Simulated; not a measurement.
**SiO2: a line through an energy map**

Aim: follow the energy of SiO2 (P3_121, No. 152; 9 atoms in the cell) along one coordinate, equal normal strain along x, y and z, with the other held at amplitude of mode 9 (336 cm⁻¹) = 0.045 Å.

Program: an electronic-structure code. Level of theory: DFT LDA, scalar-relativistic, plane waves, PAW. These are calculated values, not measurements.

16 further runs of the same task are left out: 16 set aside as unsound or not needed.

**What is known from experiment.**

**Q: Which phase do the measurements concern?**

A: They concern α-quartz, the trigonal form of SiO₂ that is stable at ordinary pressure from low temperature up to roughly 570 °C. Its space group is P3₁21, or P3₂21 for crystals of the opposite hand. The two forms have the same phonon frequencies.

**Q: What are the infrared-active phonon frequencies?**

A: They were obtained at 1.5 K by fitting the infrared reflectivity of a polished y-cut single crystal, with the transverse (TO) and longitudinal (LO) frequencies as free parameters [1]. For the A2 modes, polarised along the c axis, the TO/LO pairs are 360.7/384.8, 497.9/553.6, 773.7/789.9 and 1073.0/1238.7 cm⁻¹ [1]. For the E modes numbered 3 to 8, polarised perpendicular to c, they are 391.5/403.0, 454.0/510.5, 695.9/698.4, 797.2/810.0, 1063.7/1230.7 and 1157.2/1154.9 cm⁻¹ [1].

The last E pair has its LO frequency below its TO frequency because it lies inside the wide TO–LO interval of the pair before it. A calculation that lists LO modes by rising frequency will place 1154.9 before 1230.7 cm⁻¹, so TO and LO modes should not be paired by rank there. Calculated LO frequencies need the long-range electric field, with the wavevector along c for A2 and perpendicular to c for E.

**Q: Where are the main features of the ultraviolet spectrum?**

A: At 10 K, the reflectivity of a polished z-cut crystal, taken at 17.5° incidence, peaks at about 10.4, 11.4, 14.1 and 17.3 eV [2]. At this small angle the light's electric field lies mostly perpendicular to c. Kramers–Kronig analysis of the reflectivity puts the first peak of the absorption spectrum at about 10.5 eV [2]. The reflectivity and absorption peaks are different quantities and need not coincide, so a calculated spectrum is best compared with the matching one.

The first peak is generally assigned to an exciton, and its energy is not a band gap. A calculation that omits the attraction between electron and hole is therefore no fair match for it, even if its gap is accurate.

**Q: How large is the piezoelectric response?**

A: A direct quasi-static measurement with a Berlincourt meter, on an X-cut single crystal at room temperature, gave d₁₁ = 2.5 ± 0.1 pm/V [3]. The same paper quotes 2.31 pm/V from earlier work on single crystals and considers its own result to be in line with it [3]. The difference is 0.19 pm/V, nearly twice the stated uncertainty. For the shear coefficient d₁₄, the value quoted from the earlier work is 0.727 pm/V [3].

**Q: What are the refractive indices?**

A: Quartz-type microcrystals, found in the solid residue of an evaporated aqueous silicon colloid, have an ordinary index of 1.544 and an extraordinary index of 1.553 [4]. The birefringence is thus +0.009. Both indices agree with the usual visible-light values for quartz, 1.54 and 1.55.

Sources

[1] "Low-temperature infrared dielectric function of hyperbolic $\alpha$-quartz" (2019, arXiv:1902.03072)
[2] "Temperature dependence of reflectivity of amorphous silicon dioxide: Evidence of delocalized excitons weakly scattered by phonons" (2010, arXiv:1009.3873)
[3] "Piezoelectricity in Nominally Centrosymmetric Phases" (2021, arXiv:2109.12074)
[4] "Energy Electronegativity and Chemical Bonding" (2022, doi:10.3390/molecules27238215)

This is context; the session makes no direct comparison.

### Step 1. Starting point

It takes space group P3_121 (No. 152, trigonal). The conventional cell has a = 4.865 Å, b = 4.865 Å, c = 5.364 Å, α = 90.00°, β = 90.00°, γ = 120.00°. Si (site symmetry 2) has 4 O at 1.61 Å as nearest neighbours. O (site symmetry 1) is surrounded by 2 Si at 1.61 Å.

Coordinates:

```
CELL_PARAMETERS angstrom
4.86492 0.00000 0.00000
-2.43246 4.21315 0.00000
0.00000 0.00000 5.36385
ATOMIC_POSITIONS crystal
Si 0.46449 0.00000 0.33333
Si 0.00000 0.46449 0.66667
Si 0.53551 0.53551 0.00000
O 0.41097 0.27647 0.22149
O 0.72353 0.13450 0.55482
O 0.86550 0.58903 0.88815
O 0.27647 0.41097 0.77851
O 0.13450 0.72353 0.44518
O 0.58903 0.86550 0.11185
```

It is the result of an earlier relaxation at this level (volume 12.22 Å³/atom; gap on the mesh: 5.83 eV).

### Step 2. Plan of the line

The energy is mapped over a normal mode and a strain (zone-centre modes of the cell shown) (x along [1 0 0], y along [1 2 0], z along [0 0 1] of the conventional cell).

First coordinate, amplitude of mode 9 (336 cm⁻¹), largest displacement in the unstrained cell: 7 values from −0.135 Å. Second coordinate, equal normal strain along x, y and z: 7 values from −2.50 %.

Nothing else is relaxed (the pattern is fixed in fractional coordinates). Energies count from the relaxed high-symmetry cell. Points are written as (first, second).

The modes come from a phonon run on the reference cell, made beforehand.

Displacement patterns for an amplitude of 1 (Å):

| atom | x1 | y1 | z1 |
| --- | --- | --- | --- |
| Si1 | 1.000 | 0.000 | 0.000 |
| Si2 | -0.500 | 0.866 | 0.000 |
| Si3 | -0.500 | -0.866 | 0.000 |
| O4 | 0.558 | 0.206 | 0.782 |
| O5 | -0.458 | 0.380 | 0.782 |
| O6 | -0.101 | -0.586 | 0.782 |
| O7 | -0.101 | 0.586 | -0.782 |
| O8 | 0.558 | -0.206 | -0.782 |
| O9 | -0.458 | -0.380 | -0.782 |

### Step 3. The run at (0.045 Å, −2.50 %)

input.yaml reads:

```yaml
crystal:
  lattice:
    - [4.7433015656, 0.0, 0.0]
    - [-2.3716507828, 4.1078196536, 0.0]
    - [0.0, 0.0, 5.2297567304]
  atoms:
    - { symbol: Si, position: [0.4737410248, 0.0, 0.3333333333] }
    - { symbol: Si, position: [0.0, 0.4737410248, 0.6666666667] }
    - { symbol: Si, position: [0.5262589752, 0.5262589752, 0.0] }
    - { symbol: O, position: [0.417232503, 0.2786705749, 0.2280492931] }
    - { symbol: O, position: [0.7213294251, 0.1385619281, 0.5613826264] }
    - { symbol: O, position: [0.8614380719, 0.582767497, 0.8947159598] }
    - { symbol: O, position: [0.2786705749, 0.417232503, 0.7719507069] }
    - { symbol: O, position: [0.1385619281, 0.7213294251, 0.4386173736] }
    - { symbol: O, position: [0.582767497, 0.8614380719, 0.1052840402] }
basis:
  ecutwfc: 520.0
kpoints:
  mp_grid: { grid: [6, 6, 4] }
hamiltonian:
  xc: lda
  pseudopotentials: { kind: paw, paw: { folder: soft_1 } }
scf:
  occupations: { method: gaussian, width: 0.05 }
output:
  forces: true
  stress: true
  eigenvalues: true
```

The run is started by

```console
$ dft run input.yaml --threads 2 --pin off --max-ram 4096MiB --backend cpu --events-out ev --progress --plain --runs-dir out
```

Log (excerpt; [...] marks lines left out):

```text
Warning: <dir> the record states the generating functional pbe (its physics header spells it `PBE`), which answers neither for hamiltonian.xc's functional nor for the lda family's — results may be inconsistent (PPs are generated against a specific XC)
[...]
Warning: RAYON_NUM_THREADS=2 ignored (pool sized by the plan → 2); use --threads N
[...]
Pseudopotentials: kind: paw
Pseudopotential: Si, paw, valence charge 4, recommended cutoff 420 eV (normal), <dir>
Pseudopotential: O, paw, valence charge 6, recommended cutoff 420 eV (normal), <dir>
Functional definition: SPW92
[...]
Crystal: 9 atoms, lattice volume = 101.900 Å³
Basis set: ecut = 520 eV, 2725 PW (Γ)
Bands: 33, of which v1, the nominal top of the filled ones, is band 24 counted from 1 (23 counted from 0)
Symmetry: 6 space group operations
Space group: P3121 (ITA 152), of the structure as read, at distance tolerance 4.7e-5 Å
k-points: 24 of 144 (time reversal used)
[...]
SCF iter   1: F=—  HF=-5173.218673 eV  |F-HF|=—  |Δ(HF+E_count)|=         —  Δρ=1.42e-1  dr2=1.75e1  ethr=3.10e-3  ⟨swp⟩=7.2  Hψ=4316  notcnv=0  defer=7
[...]
SCF iter   8: F=-5167.726852 eV  HF=-5167.726852 eV  |F-HF|=1.46e-9  |Δ(HF+E_count)|=   5.51e-8  Δρ=2.34e-6  dr2=4.66e-9  ethr=2.08e-10  ⟨swp⟩=10.8  Hψ=4124  notcnv=0
[...]
SCF converged after 8 iterations
Free energy (F): -5167.726852 eV
[...]
E sigma→0 (E₀):  -5167.726852 eV
Fermi energy:    6.329879 eV
[...]
--- Forces (eV/Å), atoms counted from 1 ---
  atom   1  Si    -0.50102897     0.00000000    -0.00000000
  atom   2  Si     0.25051448    -0.43390381     0.00000000
  atom   3  Si     0.25051448     0.43390381     0.00000000
  atom   4  O     -1.01146047     0.06662086     0.35112430
  atom   5  O      0.44803488    -0.90926089     0.35112430
  atom   6  O      0.56342559     0.84264003     0.35112430
  atom   7  O      0.56342559    -0.84264003    -0.35112430
  atom   8  O     -1.01146047    -0.06662086    -0.35112430
[...]
--- Stress (GPa, compression-positive) ---
       18.046780       0.000000       0.000000
        0.000000      18.046780       0.000000
        0.000000       0.000000      18.215233
  P = ⅓ Tr σ = 18.1029 GPa (181.029 kbar)
--- Band table (eV; the first three rows and the last of 24) ---
[...]
```

Run time: 9.8 s. Hardware: 2 threads of Arm Neoverse N1, shared host; peak memory 0.35 GiB.

On the map this point reads 0.50 eV.

### Step 4. Point (0.045 Å, −1.67 %)

Edit input.yaml of step 3 so:

```diff
@@ -2,5 +2,5 @@
   lattice:
-    - [4.7433015656, 0.0, 0.0]
-    - [-2.3716507828, 4.1078196536, 0.0]
-    - [0.0, 0.0, 5.2297567304]
+    - [4.7836804405, 0.0, 0.0]
+    - [-2.3918402203, 4.142788785, 0.0]
+    - [0.0, 0.0, 5.2742767108]
   atoms:
@@ -28 +28,5 @@
   eigenvalues: true
+  write_density: true
+  write_potential: true
+  elf: true
+  volumetric_format: npy
```

The run is started by

```console
$ dft run input.yaml --threads 2 --pin off --max-ram 4096MiB --backend cpu --events-out ev --progress --plain --runs-dir out
```

Log (excerpt; [...] marks lines left out):

```text
Warning: <dir> the record states the generating functional pbe (its physics header spells it `PBE`), which answers neither for hamiltonian.xc's functional nor for the lda family's — results may be inconsistent (PPs are generated against a specific XC)
[...]
Warning: RAYON_NUM_THREADS=2 ignored (pool sized by the plan → 2); use --threads N
[...]
[... 4 set-up lines as earlier in the session ...]
[...]
Crystal: 9 atoms, lattice volume = 104.524 Å³
Basis set: ecut = 520 eV, 2845 PW (Γ)
Bands: 33, of which v1, the nominal top of the filled ones, is band 24 counted from 1 (23 counted from 0)
[... 2 set-up lines as earlier in the session ...]
k-points: 24 of 144 (time reversal used)
[...]
SCF iter   1: F=—  HF=-5173.174045 eV  |F-HF|=—  |Δ(HF+E_count)|=         —  Δρ=1.37e-1  dr2=1.69e1  ethr=3.10e-3  ⟨swp⟩=7.2  Hψ=4234  notcnv=0  defer=9
[...]
SCF iter   8: F=-5167.968235 eV  HF=-5167.968235 eV  |F-HF|=4.30e-10  |Δ(HF+E_count)|=   5.64e-8  Δρ=1.71e-6  dr2=2.92e-9  ethr=2.08e-10  ⟨swp⟩=19.5  Hψ=6846  notcnv=0
[...]
SCF converged after 8 iterations
Free energy (F): -5167.968235 eV
[...]
E sigma→0 (E₀):  -5167.968235 eV
Fermi energy:    6.000297 eV
[...]
--- Forces (eV/Å), atoms counted from 1 ---
  atom   1  Si    -0.50191172    -0.00000000     0.00000000
  atom   2  Si     0.25095586    -0.43466830    -0.00000000
  atom   3  Si     0.25095586     0.43466830    -0.00000000
  atom   4  O     -0.70440579     0.02557296     0.13757323
  atom   5  O      0.33005606    -0.62281979     0.13757323
  atom   6  O      0.37434973     0.59724683     0.13757323
  atom   7  O      0.37434973    -0.59724683    -0.13757323
  atom   8  O     -0.70440579    -0.02557296    -0.13757323
[...]
--- Stress (GPa, compression-positive) ---
       11.576004      -0.000000       0.000000
       -0.000000      11.576004       0.000000
        0.000000      -0.000000      11.349367
  P = ⅓ Tr σ = 11.5005 GPa (115.005 kbar)
--- Band table (eV; the first three rows and the last of 24) ---
[...]
```

It took 13 s on 2 threads of Arm Neoverse N1, shared host; peak memory 0.36 GiB.

Density in a lattice plane of the grid's cell (edges 4.78 and 5.27 Å, at 0.000 of the third edge), which holds Si.

Ten even steps from '0' (0.01 e/Å³) to '9' (1.99 e/Å³):
```
0000000000000111000000
0000000000000000000000
0000000000000000000000
0000000000000000000000
0000000000000000000000
0000000000000111100000
0000000000012344310000
0000000000113687521000
0000000000124799631000
0000000111124676421000
0000001111123443210000
0000011111011222100000
0000011110001111000000
0000011110001111000000
0000001111112332100000
0000001111123554310000
0000000011124787521000
0000000000124799631000
0000000000013576421000
0000000000001233210000
```
Columns run along the first of these edges and rows up along the second, over one cell in 22 and 20 even steps from the bottom left corner. Atoms in the plane (fractional): Si at (0.47, 0.33).

ELF in the same plane.

Values, 12 rows by 10 columns:
```
0.01 0.01 0.01 0.01 0.02 0.16 0.38 0.38 0.15 0.02
0.01 0.01 0.01 0.00 0.01 0.02 0.02 0.02 0.01 0.01
0.01 0.01 0.01 0.01 0.02 0.16 0.38 0.38 0.15 0.02
0.01 0.01 0.01 0.02 0.07 0.51 0.80 0.82 0.62 0.10
0.01 0.02 0.11 0.13 0.12 0.60 0.82 0.85 0.76 0.24
0.01 0.07 0.25 0.32 0.19 0.56 0.81 0.81 0.69 0.20
0.01 0.05 0.18 0.31 0.15 0.22 0.62 0.58 0.32 0.06
0.01 0.03 0.09 0.16 0.14 0.34 0.14 0.16 0.06 0.01
0.01 0.05 0.17 0.31 0.15 0.23 0.62 0.58 0.32 0.06
0.01 0.07 0.25 0.32 0.19 0.56 0.81 0.81 0.69 0.20
0.01 0.02 0.11 0.12 0.12 0.60 0.82 0.85 0.76 0.24
0.01 0.01 0.01 0.02 0.07 0.51 0.80 0.82 0.62 0.10
```
Columns run along the first of these edges and rows up along the second, over one cell in 10 and 12 even steps from the bottom left corner. Atoms in the plane (fractional): Si at (0.47, 0.33).

Both are smooth fields of the valence electrons: close to the nuclei they are not physical.

The highest ELF values outside the cores: 0.86 on the O–Si line, 0.7 Å from O; 0.86 beside O, off the lines to its neighbours, 0.7 Å from O.

On the map this point reads 0.26 eV.

### Step 5. Variant: ecutwfc 25.7 Ry

Edit input.yaml of step 4 so:

```diff
@@ -16,3 +16,3 @@
 basis:
-  ecutwfc: 520.0
+  ecutwfc: "25.7 Ry"
 kpoints:
@@ -26,7 +26,3 @@
   forces: true
+  eigenvalues: true
   stress: true
-  eigenvalues: true
-  write_density: true
-  write_potential: true
-  elf: true
-  volumetric_format: npy
```

The run is started by

```console
$ dft run input.yaml --threads 2 --pin off --max-ram 4096MiB --backend cpu --events-out ev --progress --plain --runs-dir out
```

Log (excerpt; [...] marks lines left out):

```text
Warning: basis.ecutwfc = 349.6663132609458 eV is below the records' recommended 420 eV, and the density's cutoff is lower with it unless basis.ecutrho_ratio is high enough to keep the records' density cutoff: compare with a run at a higher cutoff
Warning: <dir> the record states the generating functional pbe (its physics header spells it `PBE`), which answers neither for hamiltonian.xc's functional nor for the lda family's — results may be inconsistent (PPs are generated against a specific XC)
[...]
Warning: RAYON_NUM_THREADS=2 ignored (pool sized by the plan → 2); use --threads N
[...]
[... 4 set-up lines as earlier in the session ...]
[...]
Crystal: 9 atoms, lattice volume = 104.524 Å³
Basis set: ecut = 349.6663132609458 eV, 1559 PW (Γ)
Bands: 33, of which v1, the nominal top of the filled ones, is band 24 counted from 1 (23 counted from 0)
[... 2 set-up lines as earlier in the session ...]
k-points: 24 of 144 (time reversal used)
[...]
SCF iter   1: F=—  HF=-5172.629817 eV  |F-HF|=—  |Δ(HF+E_count)|=         —  Δρ=1.34e-1  dr2=1.66e1  ethr=3.10e-3  ⟨swp⟩=7.0  Hψ=4158  notcnv=0  defer=5
[...]
SCF iter   8: F=-5167.498613 eV  HF=-5167.498613 eV  |F-HF|=7.75e-10  |Δ(HF+E_count)|=   5.48e-8  Δρ=1.69e-6  dr2=2.71e-9  ethr=2.08e-10  ⟨swp⟩=10.9  Hψ=4014  notcnv=0
[...]
SCF converged after 8 iterations
Free energy (F): -5167.498613 eV
[...]
E sigma→0 (E₀):  -5167.498613 eV
Fermi energy:    5.993630 eV
[...]
--- Forces (eV/Å), atoms counted from 1 ---
  atom   1  Si    -0.50148820    -0.00000000     0.00000000
  atom   2  Si     0.25074410    -0.43430152    -0.00000000
  atom   3  Si     0.25074410     0.43430152     0.00000000
  atom   4  O     -0.69380899     0.02761077     0.13939081
  atom   5  O      0.32299287    -0.61466159     0.13939081
  atom   6  O      0.37081612     0.58705082     0.13939081
  atom   7  O      0.37081612    -0.58705082    -0.13939081
  atom   8  O     -0.69380899    -0.02761077    -0.13939081
[...]
--- Stress (GPa, compression-positive) ---
       11.424559      -0.000000       0.000000
       -0.000000      11.424559      -0.000000
        0.000000      -0.000000      11.209174
  P = ⅓ Tr σ = 11.3528 GPa (113.528 kbar)
--- Band table (eV; the first three rows and the last of 24) ---
[...]
```

It took 6.2 s on 2 threads of Arm Neoverse N1, shared host; peak memory 0.29 GiB.

| run | ending | energy change | pressure (GPa) | gap (eV) | force (eV/Å) | cycles | time |
| --- | --- | --- | --- | --- | --- | --- | --- |
| step 4 | converged | 0 | 11.5 | 6.11 | 0.72 | 8 | 13 s |
| variant | converged | +52.2 meV/atom | 11.4 | 6.10 | 0.71 | 8 | 6.2 s |

Changing the cutoff moves the energy by +52.2 meV/atom. The lower cutoff gives the higher energy: the smaller basis describes the state less well. The log warns that the cutoff is under what these potentials recommend, so the shift is basis error. The variant is not converged in its settings.

### Step 6. Grid point (0.045 Å, −0.83 %)

Edit input.yaml of step 4 so:

```diff
@@ -2,5 +2,5 @@
   lattice:
-    - [4.7836804405, 0.0, 0.0]
-    - [-2.3918402203, 4.142788785, 0.0]
-    - [0.0, 0.0, 5.2742767108]
+    - [4.8245458078, 0.0, 0.0]
+    - [-2.4122729039, 4.1781792313, 0.0]
+    - [0.0, 0.0, 5.3193330764]
   atoms:
@@ -28,5 +28 @@
   eigenvalues: true
-  write_density: true
-  write_potential: true
-  elf: true
-  volumetric_format: npy
```

The run is started by

```console
$ dft run input.yaml --threads 2 --pin off --max-ram 4096MiB --backend cpu --events-out ev --progress --plain --runs-dir out
```

Log (excerpt; [...] marks lines left out):

```text
[...]
SCF converged after 8 iterations
Free energy (F): -5168.110405 eV
[...]
E sigma→0 (E₀):  -5168.110405 eV
Fermi energy:    5.672428 eV
[...]
--- Forces (eV/Å), atoms counted from 1 ---
  atom   1  Si    -0.50076845    -0.00000000    -0.00000000
  atom   2  Si     0.25038423    -0.43367820     0.00000000
  atom   3  Si     0.25038423     0.43367820     0.00000000
  atom   4  O     -0.41727511    -0.01306662    -0.06136845
  atom   5  O      0.21995358    -0.35483753    -0.06136845
  atom   6  O      0.19732153     0.36790416    -0.06136845
  atom   7  O      0.19732153    -0.36790416     0.06136845
  atom   8  O     -0.41727511     0.01306662     0.06136845
[...]
--- Stress (GPa, compression-positive) ---
        5.680841       0.000000       0.000000
        0.000000       5.680841       0.000000
        0.000000       0.000000       5.100096
  P = ⅓ Tr σ = 5.4873 GPa (54.873 kbar)
--- Band table (eV; the first three rows and the last of 24) ---
[...]
```

Run time: 9.7 s. Hardware: 2 threads of Arm Neoverse N1, shared host; peak memory 0.35 GiB.

On the map this point reads 0.12 eV.

(Part 1 of 2 ends here.)
